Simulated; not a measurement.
Program: an electronic-structure code.

Input file:

```yaml
accuracy: low
crystal:
  lattice:
    - [6.388184, 0.0, 0.0]
    - [0.0, 6.856196, 0.0]
    - [0.0, 0.0, 8.7108]
  atoms:
    - { symbol: "Y", position: [0.59681714, 0.70978302, 0.46846235] }
    - { symbol: "Y", position: [0.82020909, 0.17466073, 0.20002182] }
    - { symbol: "Y", position: [0.07276126, 0.73721883, 0.31883496] }
    - { symbol: "Y", position: [0.34430979, 0.22575301, 0.03878843] }
    - { symbol: F, position: [0.13755047, 0.41925928, 0.18402574] }
    - { symbol: F, position: [0.28253929, 0.51651039, 0.43089363] }
    - { symbol: F, position: [0.63196636, 0.01008907, 0.03896796] }
    - { symbol: F, position: [0.76633456, 0.87765516, 0.25796444] }
    - { symbol: F, position: [0.49562268, 0.19267305, 0.27995891] }
    - { symbol: F, position: [0.90391395, 0.663336, 0.03461945] }
    - { symbol: F, position: [-0.02163961, 0.16294662, 0.44442994] }
    - { symbol: F, position: [0.4379474, 0.70504904, 0.24468293] }
    - { symbol: F, position: [0.16296969, 0.03722174, 0.2020826] }
    - { symbol: F, position: [0.26990923, 0.93097574, 0.45951173] }
    - { symbol: F, position: [0.65156136, 0.41806439, 0.0803869] }
    - { symbol: F, position: [0.84671109, 0.51692885, 0.34998579] }
    - { symbol: "Y", position: [0.57794874, 0.70817338, 1.00297584] }
    - { symbol: "Y", position: [0.86014753, 0.20837154, 0.70606073] }
    - { symbol: "Y", position: [0.06373894, 0.73047362, 0.81846382] }
    - { symbol: "Y", position: [0.32379421, 0.23270847, 0.51494851] }
    - { symbol: F, position: [0.10157844, 0.42798573, 0.69256762] }
    - { symbol: F, position: [0.28227158, 0.53578743, 0.91454552] }
    - { symbol: F, position: [0.63865979, 0.03765948, 0.58268782] }
    - { symbol: F, position: [0.84598723, 0.95583449, 0.85240435] }
    - { symbol: F, position: [0.496033, 0.23736277, 0.80270239] }
    - { symbol: F, position: [0.94458187, 0.74493916, 0.56892191] }
    - { symbol: F, position: [0.0165882, 0.26613172, 0.97302296] }
    - { symbol: F, position: [0.38107595, 0.72637836, 0.6856056] }
    - { symbol: F, position: [0.14590265, 0.05894916, 0.67946904] }
    - { symbol: F, position: [0.26340003, 0.89294667, 0.97983983] }
    - { symbol: F, position: [0.60500625, 0.39704256, 0.5416963] }
    - { symbol: F, position: [0.78023742, 0.55248035, 0.79003315] }
    - { symbol: Cu, position: [0.52741409, -0.08569801, 0.78278706] }
total_charge: 1
basis:
  ecutwfc: 420.0
kpoints:
  mp_grid: { grid: [2, 1, 1] }
hamiltonian:
  xc: pbe
  pseudopotentials: { kind: paw, paw: { folder: soft_1 } }
scf:
  occupations: { method: fermi_dirac, width: 0.02 }
  lower_state_search: "off"
  max_iter: 52
md:
  timestep: 1000.0
  n_steps: 25
  ensemble: nvt_langevin
  temperature: 2100.0
  initial_velocities: maxwell_boltzmann
  seed: 157751
  friction: 0.05
```

Run as:

```bash
$ dft run input.yaml --threads 2 --pin off --max-ram 5120MiB --backend cpu --events-out ev --progress --plain --runs-dir out
```

What happens when this is run, and what is wrong with the input?

The time step is many times too long. The program accepted the input, but its numbers aren't properties of this system. The calculation hadn't finished when its time ran out.

```
md step     0: t =     0.00 fs  T =  2036.4 K  F+E_penalty+E_count = -56880.28959659 eV  E_kin = 8.686272 eV  (13 SCF iters)
md step     1: t =  1000.00 fs  T = 110529488197.7 K  F+E_penalty+E_count = -55685.53497337 eV  E_kin = 471472370.371626 eV  (34 SCF iters)
```

Cost: the PBE dynamics run behind this (33 atoms in its input) was stopped at its time limit after 4.2 min of wall time on 2 threads of Arm Neoverse V2, with a peak memory of 0.88 GiB. The host was shared, so the time is rough. The program was a development build.
